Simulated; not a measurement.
# Si3BTe2: a closer look at a trial structure, part 2 of 4

This session takes a relaxed cell of Si3BTe2 and sets out to see whether it has a gap, which orbitals make up the states near it and how charge is shared, tighten the relaxation, compute its phonons and repeat the electronic structure at other levels of theory.

DFT PBE, scalar-relativistic, plane waves, PAW. Earlier steps stand in the parts before.

## (3) A stricter relaxation, on the response runs' mesh and smearing

The input, input.yaml:

```yaml
crystal:
  lattice:
    - [3.5486804335, 0.0, 0.0]
    - [0.0, 3.711312449, 0.0]
    - [0.0, 0.0, 11.3045968717]
  atoms:
    - { symbol: Si, position: [0.5, 0.0, 0.9684647303] }
    - { symbol: Si, position: [0.0, 0.0, 0.8354444181] }
    - { symbol: Si, position: [0.0, 0.5, 0.1484794071] }
    - { symbol: B, position: [0.5, 0.5, 0.0574288842] }
    - { symbol: Te, position: [0.0, 0.0, 0.3074735148] }
    - { symbol: Te, position: [0.0, 0.5, 0.6827090456] }
basis:
  ecutwfc: 420
kpoints:
  mp_grid: { grid: [10, 10, 4] }
hamiltonian:
  xc: pbe
scf:
  occupations: { method: fermi_dirac, width: 0.15 }
output:
  forces: true
  stress: true
  eigenvalues: true
relax:
  adjacent_minimum: "off"
  f_tol: 0.001
  max_steps: 60
  cell: { stress_tol: 0.01 }
```

On the command line:

```bash
$ dft run input.yaml --threads 1 --pin off --max-ram 2560MiB --backend cpu --events-out ev --progress --plain --runs-dir out
```

Output:

```text
Warning: RAYON_NUM_THREADS=1 ignored (pool sized by the plan → 1); use --threads N
band count auto-derived: 31 (N_el = 47.0; filled up to band 24; 30 by the electrons, moments and atoms)
Engine: dft, x86_64-unknown-linux-gnu
Pseudopotentials: kind: paw
Pseudopotential: Si, paw, valence charge 4, recommended cutoff 420 eV (normal), Si.paw
Pseudopotential: B, paw, valence charge 3, recommended cutoff 420 eV (normal), B.paw
Pseudopotential: Te, paw, valence charge 16, recommended cutoff 420 eV (normal), Te.paw
Functional definition: PBE
  parameter kappa = 0.804
  parameter beta = 0.06672455060314922
  exchange = pbe_x(kappa = kappa, mu = beta*pi^2/3)
  correlation = pbe_c(beta = beta)
Crystal: 6 atoms, lattice volume = 148.885 Å³
Basis set: ecut = 420 eV, 2911 PW (Γ), exchange–correlation on 48×50×160 points (8 copies of the dense FFT grid, shifted against one another)
Bands: 31, of which v1, the nominal top of the filled ones, is band 24 counted from 1 (23 counted from 0)
Symmetry: 4 space group operations
Space group: Pmm2 (ITA 25), of the structure as read, at distance tolerance 5.3e-5 Å
k-points: 108 of 400 (time reversal used)
Non-local potential: Si, projectors of the file, l = 0: 2, l = 1: 2, l = 2: 2
Non-local potential: B, projectors of the file, l = 0: 2, l = 1: 2, l = 2: 1
Non-local potential: Te, projectors of the file, l = 0: 2, l = 1: 2, l = 2: 2, l = 3: 2
PAW form: soft (Blöchl's): semilocal exchange-correlation on the pseudo side does not see the compensation charge
PAW one-centre angular grid: Si, 110 points (default); XC on 64 Gauss nodes
PAW one-centre angular grid: B, 110 points (default); XC on 64 Gauss nodes
PAW one-centre angular grid: Te, 590 points (default); XC on 64 Gauss nodes
Initial density: superposition of atomic densities (neutral atoms: chi_scale 0, normalization atom), corrected by the library's trained network
Initial wavefunctions: pseudopotential atomic-orbital guess
Functional: x = pbe(κ = 0.804, μ = 0.2195149727645171), c = pbe(β = 0.06672455060314922)
SCF iter   1: F=—  HF=-16023.000848 eV  |F-HF|=—  |Δ(HF+E_count)|=         —  Δρ=2.44e-3  dr2=2.44e-2  ethr=1.77e-3  ⟨swp⟩=7.6  Hψ=16501  notcnv=0
preconditioner: auto → LDOS  [metal: Δε(μ)=0.067 eV  Ē_g=8.508 eV  σ=0.150 eV  W_gap=0.11  n_scr=28 (ndim 8)  ℏωp=15.8 eV  f_vac=0.078  D(μ)=0.94/eV (n_scr^D=2)  β→1.0]
SCF iter   2: F=—  HF=-16023.002758 eV  |F-HF|=—  |Δ(HF+E_count)|=   1.91e-3  Δρ=1.37e-3  dr2=2.08e-2  ethr=5.18e-5  ⟨swp⟩=2.1  Hψ=5912  notcnv=0
SCF iter   3: F=—  HF=-16023.000369 eV  |F-HF|=—  |Δ(HF+E_count)|=   2.39e-3  Δρ=5.81e-4  dr2=4.30e-3  ethr=4.44e-5  ⟨swp⟩=2.1  Hψ=3924  notcnv=0
SCF iter   4: F=—  HF=-16022.999897 eV  |F-HF|=—  |Δ(HF+E_count)|=   4.72e-4  Δρ=1.37e-4  dr2=1.40e-4  ethr=9.15e-6  ⟨swp⟩=1.8  Hψ=3493  notcnv=0
SCF iter   5: F=—  HF=-16022.999887 eV  |F-HF|=—  |Δ(HF+E_count)|=   9.83e-6  Δρ=3.81e-5  dr2=6.61e-6  ethr=2.98e-7  ⟨swp⟩=2.1  Hψ=3996  notcnv=0
SCF iter   6: F=—  HF=-16022.999935 eV  |F-HF|=—  |Δ(HF+E_count)|=   4.72e-5  Δρ=1.28e-5  dr2=3.56e-7  ethr=1.41e-8  ⟨swp⟩=2.0  Hψ=5300  notcnv=0
SCF iter   7: F=-16022.999935 eV  HF=-16022.999935 eV  |F-HF|=1.73e-8  |Δ(HF+E_count)|=   1.50e-7  Δρ=3.61e-6  dr2=4.21e-8  ethr=2.13e-10  ⟨swp⟩=7.2  Hψ=15391  notcnv=0
SCF 1 converged in 7 iterations: F = -16022.999935 eV  dr2 = 4.21e-8
relax step   1: F+E_penalty+E_count = -16022.99993481 eV  Δ(F+E_penalty+E_count) = +0.000e0 eV  max|allowed force component| = 2.618e-2 eV/Å  Δτ_max = 0.0000 Å  P = +0.047 GPa  Ω = 148.885 Å³  (7 SCF iters, dr2 threshold 1.00e-7 eV, accepted)
Crystal: 6 atoms, lattice volume = 149.439 Å³
Initial density: handed on by an earlier stage of this run
Initial wavefunctions: those handed on with the density
iter 1 solved again at ethr=2.61e-6 eV; its pass at ethr=3.10e-3 eV (dr2=1.23e-3 eV) is discarded
SCF iter   1: F=—  HF=-16022.999856 eV  |F-HF|=—  |Δ(HF+E_count)|=         —  Δρ=5.71e-4  dr2=1.25e-3  ethr=2.61e-6  ⟨swp⟩=2.4  Hψ=17475  notcnv=0
preconditioner: auto → LDOS  [metal: Δε(μ)=0.027 eV  Ē_g=8.503 eV  σ=0.150 eV  W_gap=0.04  n_scr=28 (ndim 8)  ℏωp=15.8 eV  f_vac=0.086  D(μ)=0.98/eV (n_scr^D=2)  β→1.0]
SCF iter   2: F=—  HF=-16022.999995 eV  |F-HF|=—  |Δ(HF+E_count)|=   1.39e-4  Δρ=4.03e-4  dr2=2.35e-3  ethr=2.61e-6  ⟨swp⟩=3.0  Hψ=6151  notcnv=0
SCF iter   3: F=—  HF=-16022.999717 eV  |F-HF|=—  |Δ(HF+E_count)|=   2.78e-4  Δρ=9.88e-5  dr2=1.20e-4  ethr=2.61e-6  ⟨swp⟩=2.4  Hψ=5040  notcnv=0
SCF iter   4: F=—  HF=-16022.999702 eV  |F-HF|=—  |Δ(HF+E_count)|=   1.50e-5  Δρ=2.35e-5  dr2=1.35e-6  ethr=2.54e-7  ⟨swp⟩=2.2  Hψ=4250  notcnv=0
SCF iter   5: F=—  HF=-16022.999750 eV  |F-HF|=—  |Δ(HF+E_count)|=   4.82e-5  Δρ=6.67e-6  dr2=1.12e-7  ethr=2.87e-9  ⟨swp⟩=2.0  Hψ=5275  notcnv=0
SCF iter   6: F=-16022.999750 eV  HF=-16022.999750 eV  |F-HF|=2.21e-9  |Δ(HF+E_count)|=   2.32e-9  Δρ=1.97e-6  dr2=8.72e-9  ethr=2.29e-10  ⟨swp⟩=6.2  Hψ=13576  notcnv=0
SCF 2 converged in 6 iterations: F = -16022.999750 eV  dr2 = 8.72e-9
relax step   2: F+E_penalty+E_count = -16022.99974988 eV  Δ(F+E_penalty+E_count) = +1.849e-4 eV  max|allowed force component| = 3.395e-2 eV/Å  Δτ_max = 0.0112 Å  P = +0.016 GPa  Ω = 149.439 Å³  energy of the carried Pulay correction = -1.208e-4 eV  (6 SCF iters, dr2 threshold 1.08e-7 eV, rejected (line search))
Crystal: 6 atoms, lattice volume = 149.141 Å³
iter 1 solved again at ethr=6.71e-7 eV; its pass at ethr=3.10e-3 eV (dr2=3.16e-4 eV) is discarded
SCF iter   1: F=—  HF=-16023.000088 eV  |F-HF|=—  |Δ(HF+E_count)|=         —  Δρ=3.45e-4  dr2=3.34e-4  ethr=6.71e-7  ⟨swp⟩=2.9  Hψ=18009  notcnv=0
preconditioner: auto → LDOS  [metal: Δε(μ)=0.028 eV  Ē_g=8.504 eV  σ=0.150 eV  W_gap=0.05  n_scr=28 (ndim 8)  ℏωp=15.8 eV  f_vac=0.082  D(μ)=0.96/eV (n_scr^D=2)  β→1.0]
SCF iter   2: F=—  HF=-16023.000133 eV  |F-HF|=—  |Δ(HF+E_count)|=   4.44e-5  Δρ=2.21e-4  dr2=6.52e-4  ethr=6.71e-7  ⟨swp⟩=2.1  Hψ=5470  notcnv=0
SCF iter   3: F=—  HF=-16023.000055 eV  |F-HF|=—  |Δ(HF+E_count)|=   7.74e-5  Δρ=5.96e-5  dr2=4.67e-5  ethr=6.71e-7  ⟨swp⟩=2.9  Hψ=6116  notcnv=0
SCF iter   4: F=—  HF=-16023.000098 eV  |F-HF|=—  |Δ(HF+E_count)|=   4.22e-5  Δρ=1.36e-5  dr2=6.74e-7  ethr=9.93e-8  ⟨swp⟩=1.8  Hψ=3603  notcnv=0
SCF iter   5: F=—  HF=-16023.000101 eV  |F-HF|=—  |Δ(HF+E_count)|=   2.89e-6  Δρ=3.95e-6  dr2=3.57e-8  ethr=1.43e-9  ⟨swp⟩=2.1  Hψ=4830  notcnv=0
SCF iter   6: F=—  HF=-16023.000101 eV  |F-HF|=—  |Δ(HF+E_count)|=   2.00e-9  Δρ=1.07e-6  dr2=3.03e-9  ethr=7.60e-11  ⟨swp⟩=2.1  Hψ=5348  notcnv=0
SCF iter   7: F=—  HF=-16023.000101 eV  |F-HF|=—  |Δ(HF+E_count)|=  4.07e-10  Δρ=3.61e-7  dr2=3.44e-10  ethr=6.45e-12  ⟨swp⟩=2.0  Hψ=4152  notcnv=0
SCF iter   8: F=—  HF=-16023.000101 eV  |F-HF|=—  |Δ(HF+E_count)|=  9.09e-11  Δρ=1.04e-7  dr2=2.08e-11  ethr=1.00e-12  ⟨swp⟩=2.0  Hψ=4188  notcnv=0
SCF iter   9: F=-16023.000101 eV  HF=-16023.000101 eV  |F-HF|=5.46e-12  |Δ(HF+E_count)|=  1.09e-11  Δρ=3.40e-8  dr2=1.34e-12  ethr=1.00e-12  ⟨swp⟩=6.4  Hψ=14889  notcnv=0
SCF 3 converged in 9 iterations: F = -16023.000101 eV  dr2 = 1.34e-12
relax step   3: F+E_penalty+E_count = -16023.00010053 eV  Δ(F+E_penalty+E_count) = -1.657e-4 eV  max|allowed force component| = 6.746e-3 eV/Å  Δτ_max = 0.0043 Å  P = +0.015 GPa  Ω = 149.141 Å³  energy of the carried Pulay correction = -5.607e-5 eV  (9 SCF iters, accepted)
[... 9 lines left out ...]
relax step   4: F+E_penalty+E_count = -16023.00009085 eV  Δ(F+E_penalty+E_count) = +9.680e-6 eV  max|allowed force component| = 2.358e-3 eV/Å  Δτ_max = 0.0015 Å  P = +0.008 GPa  Ω = 149.217 Å³  energy of the carried Pulay correction = -7.256e-5 eV  (5 SCF iters, dr2 threshold 2.84e-9 eV, accepted)
[... 10 lines left out ...]
relax step   5: F+E_penalty+E_count = -16023.00007084 eV  Δ(F+E_penalty+E_count) = +2.000e-5 eV  max|allowed force component| = 2.812e-3 eV/Å  Δτ_max = 0.0024 Å  P = -0.001 GPa  Ω = 149.337 Å³  energy of the carried Pulay correction = -9.860e-5 eV  (6 SCF iters, dr2 threshold 7.44e-10 eV, accepted)
[... 10 lines left out ...]
relax step   6: F+E_penalty+E_count = -16023.00004986 eV  Δ(F+E_penalty+E_count) = +2.098e-5 eV  max|allowed force component| = 3.870e-3 eV/Å  Δτ_max = 0.0026 Å  P = -0.005 GPa  Ω = 149.451 Å³  energy of the carried Pulay correction = -1.234e-4 eV  (6 SCF iters, dr2 threshold 4.94e-10 eV, accepted)
[... 11 lines left out ...]
relax step   7: F+E_penalty+E_count = -16023.00003290 eV  Δ(F+E_penalty+E_count) = +1.696e-5 eV  max|allowed force component| = 2.071e-3 eV/Å  Δτ_max = 0.0023 Å  P = -0.003 GPa  Ω = 149.538 Å³  energy of the carried Pulay correction = -1.424e-4 eV  (6 SCF iters, dr2 threshold 9.36e-10 eV, accepted)
[... 9 lines left out ...]
relax step   8: F+E_penalty+E_count = -16023.00002949 eV  Δ(F+E_penalty+E_count) = +3.408e-6 eV  max|allowed force component| = 7.624e-4 eV/Å  Δτ_max = 0.0006 Å  P = -0.001 GPa  Ω = 149.555 Å³  energy of the carried Pulay correction = -1.461e-4 eV  (6 SCF iters, dr2 threshold 2.68e-10 eV, accepted)
Initial wavefunctions: pseudopotential atomic-orbital guess (no wavefunctions were taken with the density)
iter 1 solved again at ethr=1.38e-6 eV; its pass at ethr=3.10e-3 eV (dr2=6.50e-4 eV) is discarded
SCF iter   1: F=—  HF=-16022.999980 eV  |F-HF|=—  |Δ(HF+E_count)|=         —  Δρ=4.65e-5  dr2=8.37e-8  ethr=1.38e-6  ⟨swp⟩=2.9  Hψ=24278  notcnv=0
eigensolver tolerance schedule: the retry pair's looser diagonalisation over-reported the residual by 7759.63 of it (diagonalisation noise at an unbounded share of the residual, at the tolerance the schedule requests for it); recorded, not acted on — ethr = c·dr2/N_el stays at c = 1.0e-1
SCF iter   2: F=—  HF=-16023.000176 eV  |F-HF|=—  |Δ(HF+E_count)|=   1.97e-4  Δρ=3.87e-6  dr2=4.10e-8  ethr=1.78e-10  ⟨swp⟩=3.9  Hψ=7879  notcnv=0
SCF iter   3: F=—  HF=-16023.000176 eV  |F-HF|=—  |Δ(HF+E_count)|=   1.15e-7  Δρ=2.11e-6  dr2=1.66e-8  ethr=8.71e-11  ⟨swp⟩=3.0  Hψ=6765  notcnv=0
SCF iter   4: F=—  HF=-16023.000176 eV  |F-HF|=—  |Δ(HF+E_count)|=   1.09e-7  Δρ=5.11e-7  dr2=3.86e-10  ethr=3.53e-11  ⟨swp⟩=2.0  Hψ=4128  notcnv=0
SCF iter   5: F=—  HF=-16023.000176 eV  |F-HF|=—  |Δ(HF+E_count)|=   5.98e-9  Δρ=2.19e-7  dr2=1.80e-10  ethr=1.00e-12  ⟨swp⟩=2.0  Hψ=5412  notcnv=0
SCF iter   6: F=—  HF=-16023.000176 eV  |F-HF|=—  |Δ(HF+E_count)|=  2.00e-10  Δρ=9.56e-8  dr2=1.91e-11  ethr=1.00e-12  ⟨swp⟩=2.0  Hψ=4398  notcnv=0
SCF iter   7: F=—  HF=-16023.000176 eV  |F-HF|=—  |Δ(HF+E_count)|=  7.64e-11  Δρ=3.33e-8  dr2=3.28e-12  ethr=1.00e-12  ⟨swp⟩=1.0  Hψ=3348  notcnv=0
SCF iter   8: F=-16023.000176 eV  HF=-16023.000176 eV  |F-HF|=5.46e-12  |Δ(HF+E_count)|=  2.36e-11  Δρ=6.85e-9  dr2=1.05e-13  ethr=1.00e-12  ⟨swp⟩=6.3  Hψ=13913  notcnv=0
SCF 9 converged in 8 iterations: F = -16023.000176 eV  dr2 = 1.05e-13
relax step   9: F+E_penalty+E_count = -16023.00017649 eV  Δ(F+E_penalty+E_count) = -1.470e-4 eV  max|allowed force component| = 7.811e-4 eV/Å  Δτ_max = 0.0000 Å  P = +0.000 GPa  Ω = 149.555 Å³  stress off target by 1.21e-3 GPa  SCF on the basis re-selected at this cell (its energy is not comparable with the rows above)  (8 SCF iters)
basis re-selected at this cell: Δ(F+E_penalty+E_count) = -1.470e-4 eV, ΔP = +0.001 GPa vs the last step (what re-selecting the basis moved, of the pressure what is left beyond the Pulay correction that the steps carried, after the strain that the cell walked since its last selection, with what the two solves' SCF thresholds leave and, on support functions, any second-order correction that the steps lacked; it is no measure of the basis error at this ecutwfc). This SCF's stress stands 1.21e-3 GPa from its target on what of the cell is left free (relax.cell.stress_tol is 1.00e-2 GPa) and its largest allowed force component is 7.81e-4 eV/Å (relax.f_tol is 1.00e-3 eV/Å): within both
SCF converged after 8 iterations
Free energy (F): -16023.000176 eV
Harris-Foulkes:  -16023.000176 eV  (|F-HF|=5.46e-12)
Internal energy: -16022.927109 eV  (E = F + TS)
E sigma→0 (E₀):  -16022.963643 eV
Entropy (-TS):   -0.073067 eV (-12.178 meV/atom)
Fermi energy:    6.686522 eV
--- Per-component energies (eV) ---
  E_band       = -578.523730
  E_kinetic    = 527.816702
  E_local      = -3423.666245  (includes V_loc(G=0)·N_el)
  E_nonlocal   = -531.608695
  E_hartree    = 2001.912738
  E_xc         = -445.012893
  E_vxc        = -384.892627  (∫ρ·V_xc dr)
  E_paw        = -10941.341962  (= ΣΔE_a)
  E_vpaw       = -769.998016  (= ΣTr[D̂ρ^β])
  E_aug_tail   = -0.000327  (compensation charges beyond the density's cutoff)
  E_ewald      = -3211.026428
  E_smearing   = -0.073067  (= −TS)
  E_closure    = -0.000000  (closes the sum)
  Σ components = -16023.000176   (vs F -16023.000176, Δ=0.00e0)
--- Forces (eV/Å), atoms counted from 1 ---
  atom   1  Si     0.00000000    -0.00000000    -0.00047242
  atom   2  Si     0.00000000    -0.00000000     0.00048463
  atom   3  Si     0.00000000     0.00000000    -0.00078108
  atom   4  B      0.00000000     0.00000000     0.00077484
  atom   5  Te     0.00000000     0.00000000     0.00010889
  atom   6  Te     0.00000000    -0.00000000    -0.00011466
  max |Σ_I F_I| component: 2.04e-7 eV/Å
--- Stress (GPa, compression-positive) ---
       -0.001209       0.000000      -0.000000
        0.000000       0.000820       0.000000
       -0.000000       0.000000       0.000960
  P = ⅓ Tr σ = 0.0002 GPa (0.002 kbar)
--- Band table (eV; the first three rows and the last of 108) ---
  k-point 0: bands = ["-30.6937", "-30.6924", "-30.6316", "-30.5996", "-30.5916", "-30.3129", "-30.3011", "-30.2929", "-30.2735", "-30.2655", "-6.6541", "-6.1917", "-4.3524", "-1.7654", "1.0303", "3.5511", "3.5698", "4.1394", "4.2877", "5.2810", "5.4696", "5.5950", "7.0242", "7.7110", "7.8956", "7.9635", "8.7004", "9.0939", "9.4099", "10.2014", "10.7986"]
  k-point 1: bands = ["-30.6937", "-30.6924", "-30.6316", "-30.5996", "-30.5916", "-30.3129", "-30.3011", "-30.2929", "-30.2735", "-30.2655", "-6.6481", "-6.2034", "-4.3344", "-1.8117", "1.1709", "3.2828", "3.5545", "4.1401", "4.2771", "5.4828", "5.5708", "5.5884", "7.0511", "7.7089", "7.8524", "7.9358", "8.6054", "9.0576", "9.3220", "9.9422", "11.2352"]
  k-point 2: bands = ["-30.6937", "-30.6924", "-30.6316", "-30.5996", "-30.5916", "-30.3129", "-30.3011", "-30.2929", "-30.2735", "-30.2655", "-6.6418", "-6.2153", "-4.3161", "-1.8566", "1.3341", "3.0123", "3.5580", "4.1408", "4.2665", "5.4960", "5.5818", "5.8410", "7.0794", "7.6946", "7.7942", "7.9067", "8.4975", "9.0228", "9.2533", "9.8479", "11.3060"]
  k-point 107: bands = ["-30.6956", "-30.6810", "-30.6384", "-30.5955", "-30.5829", "-30.3041", "-30.2996", "-30.2955", "-30.2694", "-30.2619", "-4.3048", "-3.8665", "-1.6049", "-1.2456", "-1.0042", "-0.6311", "1.8699", "2.3805", "2.8859", "3.0064", "3.3158", "3.5432", "3.7992", "4.0638", "7.3580", "8.1545", "8.3489", "9.1527", "9.4235", "9.5154", "11.0773"]
--- Relaxed structure (8 steps of the walk, 7 accepted, 1 SCFs on fresh bases) ---
  F+E_penalty+E_count = -16023.00017649 eV   max|allowed force component| = 7.811e-4 eV/Å   (the final SCF, on the basis selected at the relaxed cell)
  cell:  # Å, volume = 149.5553 Å³
    - [3.5545707496730725, 0.0, 0.0]
    - [0.0, 3.711414066703047, 0.0]
    - [0.0, 0.0, 11.33640208358099]
  atoms:
    - { symbol: Si, position: [0.5, 0.0, 0.9685977673645405] }
    - { symbol: Si, position: [0.0, 0.0, 0.8360393793443757] }
    - { symbol: Si, position: [0.0, 0.4999999999999999, 0.1477843197518525] }
    - { symbol: B, position: [0.5, 0.4999999999999999, 0.05729356267863135] }
    - { symbol: Te, position: [0.0, 0.0, 0.306383304752428] }
    - { symbol: Te, position: [0.0, 0.4999999999999999, 0.6839016662081718] }
```

Wall time 3.8 min (1 thread of Intel Xeon 6975P-C (Granite Rapids), shared host); peak memory 0.71 GiB.

Relaxation path:

```csv
step,energy from step 1 (eV/cell),largest force component (eV/Å),pressure (GPa),volume (Å³)
1,0.0000,0.0262,0.05,148.88
2,0.0002,0.0340,0.02,149.44
3,-0.0002,0.0067,0.01,149.14
4,-0.0002,0.0024,0.01,149.22
5,-0.0001,0.0028,0.00,149.34
6,-0.0001,0.0039,0.00,149.45
7,-0.0001,0.0021,0.00,149.54
8,-0.0001,0.0008,0.00,149.56
9,-0.0002,0.0008,0.00,149.56
```

Step 1 is the start. Step 9 repeats the geometry before it on a plane-wave basis chosen anew for that cell, so its energy need not be comparable with the rows above. Step 2 was tried and not accepted.

|  | before | after | change |
| --- | --- | --- | --- |
| a (Å) | 3.549 | 3.555 | +0.2 % |
| b (Å) | 3.711 | 3.711 | 0.0 % |
| c (Å) | 11.305 | 11.336 | +0.3 % |
| volume (Å³/atom) | 24.81 | 24.93 | +0.5 % |
| shortest distance (Å) | 2.051 | 2.052 | 0.0 % |
| space group (0.01 Å) | Pmm2 | Pmm2 | same |

Forces and stress were held to the start's 4 operations: a distortion of lower symmetry was not tested.

## (4) A run with other settings

The input, input.yaml:

```yaml
crystal:
  lattice:
    - [3.5545707497, 0.0, 0.0]
    - [0.0, 3.7114140667, 0.0]
    - [0.0, 0.0, 11.3364020836]
  atoms:
    - { symbol: Si, position: [0.5, 0.0, 0.9685977674] }
    - { symbol: Si, position: [0.0, 0.0, 0.8360393793] }
    - { symbol: Si, position: [0.0, 0.5, 0.1477843198] }
    - { symbol: B, position: [0.5, 0.5, 0.0572935627] }
    - { symbol: Te, position: [0.0, 0.0, 0.3063833048] }
    - { symbol: Te, position: [0.0, 0.5, 0.6839016662] }
basis:
  ecutwfc: 420
kpoints:
  mp_grid: { grid: [10, 10, 4] }
hamiltonian:
  xc: pbe
scf:
  max_iter: 50
output:
  forces: true
  eigenvalues: true
  stress: true
```

On the command line:

```bash
$ dft run input.yaml --threads 1 --pin off --max-ram 2560MiB --backend cpu --events-out ev --progress --plain --runs-dir out
```

Output:

```text
Error: YAML parse error: `scf.occupations.method` is required: fixed only where the cell keeps a band gap throughout the run, explicit beside scf.occupations.values (under evaluate: without them), else a smearing such as fermi_dirac (scf.occupations.width is optional; its entry in the input reference gives the default)
```

Wall time 0.02 s (1 thread of Intel Xeon 6975P-C (Granite Rapids), shared host); peak memory 0.03 GiB.

## (5) Reading the log

Nothing was computed: the input was turned down at the start. It says: «`scf.occupations.method` is required: fixed only where the cell keeps a band gap throughout the run, explicit beside scf.occupations.values (under evaluate: without them) ...»

In the input, scf.occupations.method is missing; scf.occupations.width is missing. A block that this kind of run needs isn't there.

Remedy: set scf.occupations.method to fermi_dirac and scf.occupations.width to 0.15.

(Continued in part 3 of 4.)
